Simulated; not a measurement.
# Molecular dynamics of Cu₂SnHgS₄

Input:

```yaml
crystal:
  lattice:
    - [5.674313, 0.0, 0.0]
    - [0.0, 5.674313, 0.0]
    - [0.0, 0.0, 11.191008]
  atoms:
    - { symbol: Cu, position: [0.49386988, -0.06498267, 0.25291154] }
    - { symbol: Cu, position: [0.05141102, 0.48602855, 0.24701542] }
    - { symbol: Sn, position: [0.01285015, 0.03384672, 0.50186491] }
    - { symbol: Hg, position: [-0.04289699, 0.01071162, -0.01118478] }
    - { symbol: S, position: [0.73987018, 0.25560442, 0.63896332] }
    - { symbol: S, position: [0.26069738, 0.76652155, 0.65251376] }
    - { symbol: S, position: [0.31184318, 0.22834074, 0.35243173] }
    - { symbol: S, position: [0.25932704, 0.23006697, 0.88287601] }
    - { symbol: Cu, position: [-0.01277041, 0.45106985, 0.7730001] }
    - { symbol: Cu, position: [0.52946883, 0.00319773, 0.76562649] }
    - { symbol: Sn, position: [0.47811752, 0.48270671, 0.01673837] }
    - { symbol: Hg, position: [0.50928042, 0.52570948, 0.48361419] }
    - { symbol: S, position: [0.23490207, 0.77154995, 0.13779418] }
    - { symbol: S, position: [0.7715783, 0.28455098, 0.14731638] }
    - { symbol: S, position: [0.72377768, 0.69886899, 0.86394317] }
    - { symbol: S, position: [0.81893071, 0.72246556, 0.35136421] }
basis:
  ecutwfc: 420.0
kpoints:
  mp_grid: { grid: [2, 2, 1] }
hamiltonian:
  xc: pbe
  dispersion: d3bj
scf:
  occupations: { method: fermi_dirac, width: 0.002 }
  lower_state_search: "off"
  max_iter: 52
md:
  timestep: 2
  n_steps: 200
  ensemble: nvt_nose_hoover
  temperature: 1120.0
  initial_velocities: maxwell_boltzmann
  seed: 354734
  nose_hoover: { tau: 200.0, chain_length: 5 }
```

Run as:

```bash
$ dft run input.yaml --threads 2 --pin off --max-ram 5120MiB --backend cpu --events-out ev --progress --plain --runs-dir out
```

It goes on from the last frame of an earlier run, with new velocities.

Output, in part (step lines):

```
md step     0: t =     0.00 fs  T =  1120.0 K  F+E_penalty+E_count = -73400.67622556 eV  E_kin = 2.171568 eV  conserved = -73398.50465758 eV  (15 SCF iters)
md step     1: t =     2.00 fs  T =  1099.4 K  F+E_penalty+E_count = -73400.63628595 eV  E_kin = 2.131684 eV  conserved = -73398.50460263 eV  (12 SCF iters)
md step     2: t =     4.00 fs  T =  1071.4 K  F+E_penalty+E_count = -73400.58183297 eV  E_kin = 2.077346 eV  conserved = -73398.50449733 eV  (11 SCF iters)
md step     3: t =     6.00 fs  T =  1037.0 K  F+E_penalty+E_count = -73400.51490928 eV  E_kin = 2.010618 eV  conserved = -73398.50432754 eV  (11 SCF iters)
md step     4: t =     8.00 fs  T =   997.8 K  F+E_penalty+E_count = -73400.43861422 eV  E_kin = 1.934622 eV  conserved = -73398.50408451 eV  (12 SCF iters)
md step     5: t =    10.00 fs  T =   956.0 K  F+E_penalty+E_count = -73400.35718133 eV  E_kin = 1.853591 eV  conserved = -73398.50377620 eV  (6 SCF iters)
md step     6: t =    12.00 fs  T =   914.3 K  F+E_penalty+E_count = -73400.27582404 eV  E_kin = 1.772722 eV  conserved = -73398.50343170 eV  (4 SCF iters)
md step     7: t =    14.00 fs  T =   875.6 K  F+E_penalty+E_count = -73400.20026715 eV  E_kin = 1.697699 eV  conserved = -73398.50309858 eV  (4 SCF iters)
[... lines left out ...]
md step   200: t =   400.00 fs  T =   956.2 K  F+E_penalty+E_count = -73398.95071053 eV  E_kin = 1.853975 eV  conserved = -73398.50119609 eV  (12 SCF iters)
```

The steps, from the saved trajectory:

| time (fs) | T (K) | potential energy less start (eV) | conserved less start (meV/atom) |
| --- | --- | --- | --- |
| 0.0 | 1120 | 0.000 | 0.00 |
| 12.0 | 914 | 0.400 | 0.08 |
| 24.0 | 799 | 0.628 | 0.10 |
| 36.0 | 890 | 0.455 | 0.04 |
| 48.0 | 959 | 0.329 | 0.06 |
| 60.0 | 987 | 0.286 | 0.03 |
| 72.0 | 958 | 0.359 | 0.10 |
| 84.0 | 1032 | 0.228 | 0.01 |
| 96.0 | 961 | 0.384 | 0.02 |
| 108.0 | 819 | 0.680 | 0.15 |
| 120.0 | 986 | 0.375 | -0.01 |
| 132.0 | 1047 | 0.285 | 0.07 |
| 144.0 | 1093 | 0.227 | 0.01 |
| 156.0 | 977 | 0.485 | 0.07 |
| 168.0 | 843 | 0.777 | 0.15 |
| 180.0 | 967 | 0.569 | 0.08 |
| 192.0 | 1073 | 0.406 | 0.02 |
| 204.0 | 918 | 0.752 | 0.07 |
| 216.0 | 715 | 1.188 | 0.16 |
| 228.0 | 781 | 1.102 | 0.07 |
| 240.0 | 857 | 1.008 | 0.08 |
| 252.0 | 924 | 0.940 | 0.13 |
| 264.0 | 1127 | 0.622 | 0.07 |
| 276.0 | 1231 | 0.509 | 0.02 |
| 288.0 | 1078 | 0.896 | 0.16 |
| 300.0 | 1072 | 0.988 | 0.12 |
| 312.0 | 1134 | 0.948 | 0.10 |
| 324.0 | 1098 | 1.100 | 0.12 |
| 336.0 | 1015 | 1.333 | 0.15 |
| 348.0 | 949 | 1.525 | 0.14 |
| 360.0 | 883 | 1.707 | 0.18 |
| 372.0 | 913 | 1.699 | 0.17 |
| 384.0 | 995 | 1.590 | 0.12 |
| 396.0 | 960 | 1.705 | 0.18 |

All steps were run. The conserved energy stayed within 0.22 meV per atom of its start (net change 0.22 meV per atom), so the integration is sound. The mean temperature of the second half is 13 % below the set value. A run of 0.4 ps of so small a system gives no equilibrium averages. The smearing is very narrow for this mesh. Limits of this set-up: coarse k mesh.

Mean squared displacements from the first frame to the last, about the centre of mass: Cu 0.74 Å², Sn 0.34 Å², Hg 0.36 Å², S 0.27 Å².

Last frame:

```xyz
16
Lattice="5.6743 0.0000 0.0000 0.0000 5.6743 0.0000 0.0000 0.0000 11.1910" Properties=species:S:1:pos:R:3
Cu 2.719 0.121 2.905
Cu -0.681 2.884 2.356
Sn 0.252 -0.417 5.166
Hg 0.041 0.329 0.206
S 4.657 1.182 7.069
S 1.778 4.479 7.276
S 1.070 1.298 3.689
S 1.797 1.582 9.567
Cu -0.167 3.305 7.816
Cu 3.474 0.295 8.649
Sn 2.940 2.742 0.031
Hg 2.661 2.582 5.899
S 1.183 4.143 1.377
S 4.100 1.260 1.696
S 4.345 4.127 9.788
S 3.952 4.215 3.890
```

Run time: 18 min on 2 threads of Arm Neoverse V1, on a shared host, peak memory 0.99 GiB.
